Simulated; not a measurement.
# C6H16Cl2HfN2: one molecule under many settings

How do the results and run time of C6H16Cl2HfN2 respond when the settings are drawn wide?

Computed with an electronic-structure code, Gaussian basis. Level: the settings change from run to run.

### 1 The geometry

The geometry comes from an earlier relaxation with PBE0-D4 in a triple-zeta def2 set; it is a stationary point, not always the lowest conformer. Hf takes a core potential in def2 sets; no spin-orbit term is included.

SMILES `CC(C)[NH][Hf]([Cl])([Cl])[NH]C(C)C`, 27 atoms, charge 0, spin multiplicity 1.

Atoms are counted from 1 here; the program's logs count them from 0.

Bond lengths: C1–C2 1.516 Å, C1–H12 1.093 Å, C1–H13 1.093 Å, C1–H14 1.092 Å, C2–C3 1.522 Å, C2–N4 1.456 Å, C2–H15 1.100 Å, C3–H16 1.093 Å, C3–H17 1.093 Å, C3–H18 1.093 Å, N4–Hf5 2.013 Å, N4–H19 1.019 Å, Hf5–Cl6 2.373 Å, Hf5–Cl7 2.365 Å, Hf5–N8 2.010 Å, N8–C9 1.455 Å, N8–H20 1.016 Å, C9–C10 1.518 Å and more. Angles: C2–C1–H12 110.9°, C2–C1–H13 111.2°, C2–C1–H14 110.2°, H12–C1–H13 108.1°, H12–C1–H14 108.2°, H13–C1–H14 108.1°, C1–C2–C3 111.2°, C1–C2–N4 110.9°, C1–C2–H15 107.4°, C3–C2–N4 111.1°, C3–C2–H15 107.8°, N4–C2–H15 108.2°, C2–C3–H16 111.1°, C2–C3–H17 110.4°, C2–C3–H18 111.0°, H16–C3–H17 107.9°, H16–C3–H18 107.9°, H17–C3–H18 108.4° and more.

### 2 r2SCAN/def2-SVPD

Set apart from the defaults: coordinates scaled by 1.12, rVV10 dispersion, relativity set to none.

The input, in.yaml:

```yaml
crystal:
  periodic: [false, false, false]
  atoms:
    - {symbol: C, position_ang: [-1.267170, -2.246966, -0.086309]}
    - {symbol: C, position_ang: [-2.559388, -1.180434, 0.190052]}
    - {symbol: C, position_ang: [-2.841730, -0.972927, 1.858776]}
    - {symbol: N, position_ang: [-2.298846, 0.251461, -0.544494]}
    - {symbol: Hf, position_ang: [-0.733974, 1.364996, -1.724225]}
    - {symbol: Cl, position_ang: [-0.874995, 3.905569, -0.957147]}
    - {symbol: Cl, position_ang: [-1.216041, 1.059632, -4.311236]}
    - {symbol: N, position_ang: [1.268272, 0.391132, -1.388766]}
    - {symbol: C, position_ang: [2.273272, 0.302668, -0.109534]}
    - {symbol: C, position_ang: [1.622975, 1.180725, 1.193575]}
    - {symbol: C, position_ang: [3.833825, 0.856427, -0.508056]}
    - {symbol: H, position_ang: [-0.231699, -1.815829, 0.403358]}
    - {symbol: H, position_ang: [-1.080058, -2.413442, -1.284023]}
    - {symbol: H, position_ang: [-1.502711, -3.336176, 0.417355]}
    - {symbol: H, position_ang: [-3.568207, -1.686900, -0.302987]}
    - {symbol: H, position_ang: [-3.778809, -0.210374, 2.056021]}
    - {symbol: H, position_ang: [-1.851710, -0.501469, 2.403914]}
    - {symbol: H, position_ang: [-3.106172, -2.041256, 2.395057]}
    - {symbol: H, position_ang: [-3.223235, 0.908579, -0.413965]}
    - {symbol: H, position_ang: [1.705276, -0.156001, -2.285513]}
    - {symbol: H, position_ang: [2.365360, -0.876806, 0.238410]}
    - {symbol: H, position_ang: [0.498327, 0.785609, 1.480617]}
    - {symbol: H, position_ang: [2.321697, 1.062215, 2.189601]}
    - {symbol: H, position_ang: [1.554787, 2.373799, 0.922174]}
    - {symbol: H, position_ang: [3.793984, 2.035331, -0.835663]}
    - {symbol: H, position_ang: [4.302544, 0.217742, -1.441482]}
    - {symbol: H, position_ang: [4.594403, 0.742684, 0.444478]}
basis:
  gaussian: {orbitals: def2-SVPD}
hamiltonian: {xc: {name: r2SCAN}, dispersion: rvv10, pseudopotentials: {relativity: none}}
output: {forces: true}
```

Command:

```
$ dft run in.yaml --threads 11 --pin off --events-out ev --progress --plain --max-ram 174080MiB --backend cuda --devices 0, --max-vram 75GiB
```

Standard output, shortened:

```text
Functional definition: r2SCAN+rVV10
  name "r2SCAN+rVV10"
  cite "Furness, Kaplan, Ning, Perdew & Sun, J. Phys. Chem. Lett. 11, 8208 (2020) doi:10.1021/acs.jpclett.0c02405"
  cite "Furness, Kaplan, Ning, Perdew & Sun, J. Phys. Chem. Lett. 11, 9248 (2020) doi:10.1021/acs.jpclett.0c03077"
  cite "Vydrov & Van Voorhis, J. Chem. Phys. 133, 244103 (2010) doi:10.1063/1.3521275"
  cite "Sabatini, Gorni & de Gironcoli, Phys. Rev. B 87, 041108(R) (2013) doi:10.1103/PhysRevB.87.041108"
  cite "Ning et al., Phys. Rev. B 106, 075422 (2022) doi:10.1103/PhysRevB.106.075422"
  parent "r2scan"
[...]
3260 factors; their error is unknown
[...]
mean field -35790.05286917 eV, -1315.2601835727 hartree, gradient 6.4e-5 eV, S^2 0.000000; 0 other end points of the search recorded, 0 dependent functions left out
[...]
reference -35790.05289510 eV, -1315.2601845257 hartree; 56, 56 occupied and 321, 321 virtual orbitals, 3260 factors
Total energy: -35790.05289510 eV, -1315.2601845257 hartree
Atom 0 at    -1.267170    -2.246966    -0.086309 Å, force     0.056844     0.248147     0.012697 eV/Å
Atom 1 at    -2.559388    -1.180434     0.190052 Å, force     0.009612    -0.089843    -0.036295 eV/Å
Atom 2 at    -2.841730    -0.972927     1.858776 Å, force     0.158694     0.183947    -0.033290 eV/Å
Atom 3 at    -2.298846     0.251461    -0.544494 Å, force    -0.788937     0.623866     0.182926 eV/Å
[...]
Atom 11 at    -0.231699    -1.815829     0.403358 Å, force    -2.533914    -0.938055    -1.162843 eV/Å
Atom 12 at    -1.080058    -2.413442    -1.284023 Å, force    -0.540896     0.487585     2.883787 eV/Å
Atom 13 at    -1.502711    -3.336176     0.417355 Å, force     0.443491     2.703469    -1.178852 eV/Å
Atom 14 at    -3.568207    -1.686900    -0.302987 Å, force     2.432468     1.333382     1.132314 eV/Å
Atom 15 at    -3.778809    -0.210374     2.056021 Å, force     2.266328    -1.837790    -0.594547 eV/Å
Atom 16 at    -1.851710    -0.501469     2.403914 Å, force    -2.357738    -1.144276    -1.402096 eV/Å
Atom 17 at    -3.106172    -2.041256     2.395057 Å, force     0.654156     2.515023    -1.423761 eV/Å
Atom 18 at    -3.223235     0.908579    -0.413965 Å, force     2.681229    -2.106855    -0.298854 eV/Å
Atom 19 at     1.705276    -0.156001    -2.285513 Å, force    -1.208471     1.637196     2.816059 eV/Å
Atom 20 at     2.365360    -0.876806     0.238410 Å, force    -0.284812     2.822371    -0.929304 eV/Å
Atom 21 at     0.498327     0.785609     1.480617 Å, force     2.678193     0.858857    -0.796888 eV/Å
Atom 22 at     2.321697     1.062215     2.189601 Å, force    -1.612136     0.197558    -2.504326 eV/Å
Atom 23 at     1.554787     2.373799     0.922174 Å, force     0.181945    -2.889596     0.555922 eV/Å
Atom 24 at     3.793984     2.035331    -0.835663 Å, force     0.009389    -2.872864     0.813158 eV/Å
Atom 25 at     4.302544     0.217742    -1.441482 Å, force    -1.237869     1.487497     2.262727 eV/Å
Atom 26 at     4.594403     0.742684     0.444478 Å, force    -1.951541     0.217114    -2.226006 eV/Å
Dipole moment:     0.266134    -0.716578     0.674448 e Å
```

Run time: 12 s. Hardware: 1 × H100 with 11 threads of AMD EPYC 7R13, shared host.

Largest force 3.474 eV/Å, dipole 4.90 D.

### 3 revPBE/def2-TZVP

This run has unrestricted orbitals, D3(BJ) with three-body dispersion.

The input, in.yaml:

```yaml
crystal:
  periodic: [false, false, false]
  atoms:
    - {symbol: C, position_ang: [-1.131402, -2.006220, -0.077062]}
    - {symbol: C, position_ang: [-2.285168, -1.053959, 0.169689]}
    - {symbol: C, position_ang: [-2.537259, -0.868685, 1.659621]}
    - {symbol: N, position_ang: [-2.052541, 0.224519, -0.486155]}
    - {symbol: Hf, position_ang: [-0.655334, 1.218747, -1.539487]}
    - {symbol: Cl, position_ang: [-0.781245, 3.487115, -0.854596]}
    - {symbol: Cl, position_ang: [-1.085751, 0.946100, -3.849318]}
    - {symbol: N, position_ang: [1.132385, 0.349225, -1.239969]}
    - {symbol: C, position_ang: [2.029707, 0.270240, -0.097798]}
    - {symbol: C, position_ang: [1.449085, 1.054219, 1.065692]}
    - {symbol: C, position_ang: [3.423058, 0.764667, -0.453621]}
    - {symbol: H, position_ang: [-0.206874, -1.621276, 0.360141]}
    - {symbol: H, position_ang: [-0.964338, -2.154859, -1.146449]}
    - {symbol: H, position_ang: [-1.341706, -2.978729, 0.372639]}
    - {symbol: H, position_ang: [-3.185899, -1.506161, -0.270524]}
    - {symbol: H, position_ang: [-3.373937, -0.187834, 1.835733]}
    - {symbol: H, position_ang: [-1.653313, -0.447740, 2.146352]}
    - {symbol: H, position_ang: [-2.773368, -1.822550, 2.138444]}
    - {symbol: H, position_ang: [-2.877889, 0.811231, -0.369612]}
    - {symbol: H, position_ang: [1.522567, -0.139287, -2.040636]}
    - {symbol: H, position_ang: [2.111929, -0.782862, 0.212866]}
    - {symbol: H, position_ang: [0.444935, 0.701436, 1.321980]}
    - {symbol: H, position_ang: [2.072944, 0.948406, 1.955001]}
    - {symbol: H, position_ang: [1.388203, 2.119464, 0.823370]}
    - {symbol: H, position_ang: [3.387486, 1.817259, -0.746128]}
    - {symbol: H, position_ang: [3.841557, 0.194413, -1.287037]}
    - {symbol: H, position_ang: [4.102145, 0.663111, 0.396855]}
basis:
  gaussian: {orbitals: def2-TZVP}
magnetization: {spin_polarized: true, initial_magnetization: 0}
hamiltonian: {xc: {name: revPBE}, dispersion: d3bjatm}
```

Launched as before.

Standard output:

```text
Functional definition: revPBE
  name "revPBE"
  cite "Zhang & Yang, Phys. Rev. Lett. 80, 890 (1998) doi:10.1103/PhysRevLett.80.890"
  cite "Perdew, Burke & Ernzerhof, Phys. Rev. Lett. 77, 3865 (1996) doi:10.1103/PhysRevLett.77.3865"
  parameter kappa = 1.245
  parameter beta = 0.06672455060314922
  exchange = pbe_x(kappa = kappa, mu = beta*pi^2/3)
  correlation = pbe_c(beta = beta)
2951 factors; their error is unknown
mean field evaluation 1: about -35781.3106 eV, gradient 9.3e1 eV
mean field evaluation 2: about -35528.9336 eV, gradient 2.3e2 eV
mean field evaluation 4: about -35816.0074 eV, gradient 3.0e1 eV
mean field evaluation 8: about -35820.2311 eV, gradient 6.0e-1 eV
mean field evaluation 16: about -35820.1536 eV, gradient 3.5e-3 eV
mean field -35820.15358135 eV, -1316.3663643426 hartree, gradient 4.4e-5 eV, S^2 0.000000; 0 other end points of the search recorded, 0 dependent functions left out
reference -35820.15366649 eV, -1316.3663674711 hartree; 56, 56 occupied and 402, 402 virtual orbitals, 2951 factors
Total energy: -35822.07384666 eV, -1316.4369327909 hartree
```

Wall time 9.5 s (1 × H100 with 11 threads of AMD EPYC 7R13, shared host).

⟨S²⟩ 0.000.

### 4 SVWN5/def2-SVPD

This run has coordinates scaled by 1.12.

The input, in.yaml:

```yaml
crystal:
  periodic: [false, false, false]
  atoms:
    - {symbol: C, position_ang: [-1.267170, -2.246966, -0.086309]}
    - {symbol: C, position_ang: [-2.559388, -1.180434, 0.190052]}
    - {symbol: C, position_ang: [-2.841730, -0.972927, 1.858776]}
    - {symbol: N, position_ang: [-2.298846, 0.251461, -0.544494]}
    - {symbol: Hf, position_ang: [-0.733974, 1.364996, -1.724225]}
    - {symbol: Cl, position_ang: [-0.874995, 3.905569, -0.957147]}
    - {symbol: Cl, position_ang: [-1.216041, 1.059632, -4.311236]}
    - {symbol: N, position_ang: [1.268272, 0.391132, -1.388766]}
    - {symbol: C, position_ang: [2.273272, 0.302668, -0.109534]}
    - {symbol: C, position_ang: [1.622975, 1.180725, 1.193575]}
    - {symbol: C, position_ang: [3.833825, 0.856427, -0.508056]}
    - {symbol: H, position_ang: [-0.231699, -1.815829, 0.403358]}
    - {symbol: H, position_ang: [-1.080058, -2.413442, -1.284023]}
    - {symbol: H, position_ang: [-1.502711, -3.336176, 0.417355]}
    - {symbol: H, position_ang: [-3.568207, -1.686900, -0.302987]}
    - {symbol: H, position_ang: [-3.778809, -0.210374, 2.056021]}
    - {symbol: H, position_ang: [-1.851710, -0.501469, 2.403914]}
    - {symbol: H, position_ang: [-3.106172, -2.041256, 2.395057]}
    - {symbol: H, position_ang: [-3.223235, 0.908579, -0.413965]}
    - {symbol: H, position_ang: [1.705276, -0.156001, -2.285513]}
    - {symbol: H, position_ang: [2.365360, -0.876806, 0.238410]}
    - {symbol: H, position_ang: [0.498327, 0.785609, 1.480617]}
    - {symbol: H, position_ang: [2.321697, 1.062215, 2.189601]}
    - {symbol: H, position_ang: [1.554787, 2.373799, 0.922174]}
    - {symbol: H, position_ang: [3.793984, 2.035331, -0.835663]}
    - {symbol: H, position_ang: [4.302544, 0.217742, -1.441482]}
    - {symbol: H, position_ang: [4.594403, 0.742684, 0.444478]}
basis:
  gaussian: {orbitals: def2-SVPD}
hamiltonian: {xc: {name: SVWN5}}
output: {forces: true}
```

Launched as before.

Standard output, shortened:

```text
Functional definition: SVWN5
  name "SVWN5"
  cite "Dirac, Proc. Camb. Phil. Soc. 26, 376 (1930) doi:10.1017/S0305004100016108"
  cite "Slater, Phys. Rev. 81, 385 (1951) doi:10.1103/PhysRev.81.385"
  cite "Vosko, Wilk & Nusair, Can. J. Phys. 58, 1200 (1980) doi:10.1139/p80-159"
[...]
3260 factors; their error is unknown
[...]
mean field -35632.43531630 eV, -1309.4678453418 hartree, gradient 1.8e-5 eV, S^2 0.000000; 0 other end points of the search recorded, 0 dependent functions left out
[...]
reference -35632.43539582 eV, -1309.4678482640 hartree; 56, 56 occupied and 321, 321 virtual orbitals, 3260 factors
Total energy: -35632.43539582 eV, -1309.4678482640 hartree
Atom 0 at    -1.267170    -2.246966    -0.086309 Å, force    -0.338362     0.525259     0.079242 eV/Å
Atom 1 at    -2.559388    -1.180434     0.190052 Å, force     0.446859     0.194768     0.081418 eV/Å
[...]
Atom 17 at    -3.106172    -2.041256     2.395057 Å, force     0.600692     2.285443    -1.313635 eV/Å
Atom 18 at    -3.223235     0.908579    -0.413965 Å, force     2.458922    -1.908876    -0.285791 eV/Å
Atom 19 at     1.705276    -0.156001    -2.285513 Å, force    -1.119108     1.496064     2.548179 eV/Å
Atom 20 at     2.365360    -0.876806     0.238410 Å, force    -0.279055     2.583322    -0.860015 eV/Å
Atom 21 at     0.498327     0.785609     1.480617 Å, force     2.408793     0.754046    -0.743246 eV/Å
Atom 22 at     2.321697     1.062215     2.189601 Å, force    -1.454054     0.176097    -2.288885 eV/Å
Atom 23 at     1.554787     2.373799     0.922174 Å, force     0.162313    -2.614460     0.469357 eV/Å
Atom 24 at     3.793984     2.035331    -0.835663 Å, force    -0.017845    -2.614324     0.746839 eV/Å
Atom 25 at     4.302544     0.217742    -1.441482 Å, force    -1.138530     1.349137     2.062079 eV/Å
Atom 26 at     4.594403     0.742684     0.444478 Å, force    -1.793824     0.192279    -2.020053 eV/Å
Dipole moment:     0.265281    -0.719112     0.673274 e Å
```

It took 9.5 s on 1 × H100 with 11 threads of AMD EPYC 7R13, shared host.

Largest force 3.160 eV/Å, dipole 4.90 D.

### 5 r2SCAN50/def2-mTZVP

This run has atoms shaken by 0.15 Å, D3(BJ) with three-body dispersion, the search for lower states set to full.

The input, in.yaml:

```yaml
crystal:
  periodic: [false, false, false]
  atoms:
    - {symbol: C, position_ang: [-1.429189, -2.182309, -0.068238]}
    - {symbol: C, position_ang: [-2.214679, -0.907310, -0.003048]}
    - {symbol: C, position_ang: [-2.295569, -0.905317, 1.694637]}
    - {symbol: N, position_ang: [-2.226618, 0.434042, -0.309434]}
    - {symbol: Hf, position_ang: [-0.643721, 1.462839, -1.488333]}
    - {symbol: Cl, position_ang: [-0.727353, 3.245102, -0.651623]}
    - {symbol: Cl, position_ang: [-1.110702, 1.061741, -3.735953]}
    - {symbol: N, position_ang: [1.088451, 0.197729, -1.309027]}
    - {symbol: C, position_ang: [1.941676, 0.203485, 0.058482]}
    - {symbol: C, position_ang: [1.587750, 1.076317, 0.902207]}
    - {symbol: C, position_ang: [3.372595, 0.705264, -0.342771]}
    - {symbol: H, position_ang: [-0.188895, -1.448583, 0.519648]}
    - {symbol: H, position_ang: [-0.888778, -2.197835, -1.187132]}
    - {symbol: H, position_ang: [-1.225232, -3.062165, 0.488708]}
    - {symbol: H, position_ang: [-3.510074, -1.501908, -0.169983]}
    - {symbol: H, position_ang: [-3.176736, -0.301537, 1.755574]}
    - {symbol: H, position_ang: [-1.657583, -0.546144, 2.229393]}
    - {symbol: H, position_ang: [-2.924282, -2.176389, 2.013554]}
    - {symbol: H, position_ang: [-2.950006, 0.666076, -0.514452]}
    - {symbol: H, position_ang: [1.751493, 0.000551, -2.028070]}
    - {symbol: H, position_ang: [2.184754, -0.647930, 0.281485]}
    - {symbol: H, position_ang: [0.356412, 0.907267, 1.144529]}
    - {symbol: H, position_ang: [2.185452, 0.821085, 2.107836]}
    - {symbol: H, position_ang: [1.283557, 2.090415, 0.881242]}
    - {symbol: H, position_ang: [3.302720, 1.912546, -0.695439]}
    - {symbol: H, position_ang: [3.864646, 0.332903, -1.487320]}
    - {symbol: H, position_ang: [4.298161, 0.573068, 0.179631]}
basis:
  gaussian: {orbitals: def2-mTZVP}
hamiltonian: {xc: {name: r2SCAN50}, dispersion: d3bjatm}
scf: {lower_state_search: full}
output: {forces: true}
```

Launched as before.

Standard output, shortened:

```text
Functional definition: r2SCAN50
  name "r2SCAN50"
  cite "Bursch, Neugebauer, Ehlert & Grimme, J. Chem. Phys. 156, 134105 (2022) doi:10.1063/5.0086040"
  cite "Furness, Kaplan, Ning, Perdew & Sun, J. Phys. Chem. Lett. 11, 8208 (2020) doi:10.1021/acs.jpclett.0c02405"
  cite "Furness, Kaplan, Ning, Perdew & Sun, J. Phys. Chem. Lett. 11, 9248 (2020) doi:10.1021/acs.jpclett.0c03077"
  parent r2scan
[...]
2717 factors; integrals over basis functions are off by at most 1.2e-3 eV
[...]
mean field -35794.65254653 eV, -1315.4292185981 hartree, gradient 4.1e-5 eV, S^2 0.000000; 3 other end points of the search recorded, 0 dependent functions left out
[...]
reference -35794.65255802 eV, -1315.4292190202 hartree; 56, 56 occupied and 224, 224 virtual orbitals, 2717 factors
Total energy: -35795.03226902 eV, -1315.4431731421 hartree
[...]
Atom 17 at    -2.924282    -2.176389     2.013554 Å, force     2.662023     4.056003    -0.436402 eV/Å
Atom 18 at    -2.950006     0.666076    -0.514452 Å, force   -19.941798     6.335735    -5.178847 eV/Å
Atom 19 at     1.751493     0.000551    -2.028070 Å, force    -0.036535    -0.168312    -0.432389 eV/Å
Atom 20 at     2.184754    -0.647930     0.281485 Å, force     0.862451    -9.500252     3.113630 eV/Å
Atom 21 at     0.356412     0.907267     1.144529 Å, force     2.533249    -0.844187     0.329285 eV/Å
Atom 22 at     2.185452     0.821085     2.107836 Å, force    -2.150505     1.185467    -3.930540 eV/Å
Atom 23 at     1.283557     2.090415     0.881242 Å, force     2.126967     1.355046    -1.268951 eV/Å
Atom 24 at     3.302720     1.912546    -0.695439 Å, force     0.188689    -3.396727     1.547342 eV/Å
Atom 25 at     3.864646     0.332903    -1.487320 Å, force    -2.060602     0.385383     3.194509 eV/Å
Atom 26 at     4.298161     0.573068     0.179631 Å, force    -0.403412    -0.125581     1.412184 eV/Å
Dipole moment:     0.475832     0.504003     0.160947 e Å
```

Run time: 11 s. Hardware: 1 × H100 with 11 threads of AMD EPYC 7R13, shared host.

Largest force 23.563 eV/Å, dipole 3.42 D.

### 6 wB97X/def2-SVPD

This run has atoms shaken by 0.03 Å, a grid of angular degree 23.

The input, in.yaml:

```yaml
crystal:
  periodic: [false, false, false]
  atoms:
    - {symbol: C, position_ang: [-1.129051, -1.979775, -0.073039]}
    - {symbol: C, position_ang: [-2.318108, -1.069683, 0.202299]}
    - {symbol: C, position_ang: [-2.506975, -0.810051, 1.639607]}
    - {symbol: N, position_ang: [-2.062144, 0.213534, -0.411985]}
    - {symbol: Hf, position_ang: [-0.658727, 1.198938, -1.523655]}
    - {symbol: Cl, position_ang: [-0.766682, 3.448473, -0.884103]}
    - {symbol: Cl, position_ang: [-1.066820, 0.931733, -3.840285]}
    - {symbol: N, position_ang: [1.145909, 0.372474, -1.215954]}
    - {symbol: C, position_ang: [2.037500, 0.269114, -0.122992]}
    - {symbol: C, position_ang: [1.426513, 1.070757, 1.058090]}
    - {symbol: C, position_ang: [3.377880, 0.766317, -0.447160]}
    - {symbol: H, position_ang: [-0.215505, -1.632827, 0.373804]}
    - {symbol: H, position_ang: [-1.008289, -2.222472, -1.101158]}
    - {symbol: H, position_ang: [-1.331923, -2.977014, 0.356054]}
    - {symbol: H, position_ang: [-3.249052, -1.521400, -0.219802]}
    - {symbol: H, position_ang: [-3.408468, -0.136300, 1.861819]}
    - {symbol: H, position_ang: [-1.662230, -0.452630, 2.133870]}
    - {symbol: H, position_ang: [-2.772093, -1.874025, 2.147475]}
    - {symbol: H, position_ang: [-2.896292, 0.827612, -0.368271]}
    - {symbol: H, position_ang: [1.522605, -0.123628, -1.975342]}
    - {symbol: H, position_ang: [2.092363, -0.791711, 0.223702]}
    - {symbol: H, position_ang: [0.463378, 0.687452, 1.303373]}
    - {symbol: H, position_ang: [2.062569, 0.993488, 1.960986]}
    - {symbol: H, position_ang: [1.378776, 2.096417, 0.847108]}
    - {symbol: H, position_ang: [3.393633, 1.823614, -0.723715]}
    - {symbol: H, position_ang: [3.832680, 0.189784, -1.317406]}
    - {symbol: H, position_ang: [4.111046, 0.566182, 0.412696]}
basis:
  gaussian: {orbitals: def2-SVPD, final_grid: {core_spheres: 8, valence_spheres: 7, degree: 23}}
hamiltonian: {xc: {name: wB97X}}
output: {forces: true}
```

The command is unchanged.

Standard output, shortened:

```text
Functional definition: wB97X
  name "wB97X"
  cite "Chai & Head-Gordon, J. Chem. Phys. 128, 084106 (2008) doi:10.1063/1.2834918"
  cite "Becke, J. Chem. Phys. 107, 8554 (1997) doi:10.1063/1.475007"
[...]
  # The coefficients of nought are those of the uniform gas.
[...]
      + exact_x_lr(omega)
[...]
      + integral(e_c_pw_opposite_spin*poly(b97_u_opposite, 1, cos1, cos2, cos3, cos4))
3263 factors; their error is unknown
1173 factors; integrals over basis functions are off by at most 2.1e-5 eV
[...]
mean field -35805.93277907 eV, -1315.8437594980 hartree, gradient 3.8e-5 eV, S^2 0.000000; 0 other end points of the search recorded, 0 dependent functions left out
[...]
reference -35805.93272117 eV, -1315.8437573701 hartree; 56, 56 occupied and 321, 321 virtual orbitals, 3263 factors
Total energy: -35805.93272117 eV, -1315.8437573701 hartree
[...]
Atom 17 at    -2.772093    -1.874025     2.147475 Å, force     0.492868     2.299735    -0.769248 eV/Å
Atom 18 at    -2.896292     0.827612    -0.368271 Å, force     0.407352    -0.433810     0.152785 eV/Å
Atom 19 at     1.522605    -0.123628    -1.975342 Å, force     0.509521    -0.849898    -1.680345 eV/Å
Atom 20 at     2.092363    -0.791711     0.223702 Å, force     0.102972     0.235503    -0.179972 eV/Å
Atom 21 at     0.463378     0.687452     1.303373 Å, force    -1.208099    -0.362065     0.331010 eV/Å
Atom 22 at     2.062569     0.993488     1.960986 Å, force    -0.155587    -0.162732    -0.199160 eV/Å
Atom 23 at     1.378776     2.096417     0.847108 Å, force    -0.248056     1.948368    -0.633748 eV/Å
Atom 24 at     3.393633     1.823614    -0.723715 Å, force    -0.057997     0.232398     0.083830 eV/Å
Atom 25 at     3.832680     0.189784    -1.317406 Å, force    -0.516899     0.581604     0.712865 eV/Å
Atom 26 at     4.111046     0.566182     0.412696 Å, force    -0.917845     0.489693    -0.919669 eV/Å
Dipole moment:     0.181262    -0.543309     0.476814 e Å
```

Run time: 9.5 s. Hardware: 1 × H100 with 11 threads of AMD EPYC 7R13, shared host.

Largest force 5.650 eV/Å, dipole 3.58 D.

[end of part 1 of 2]
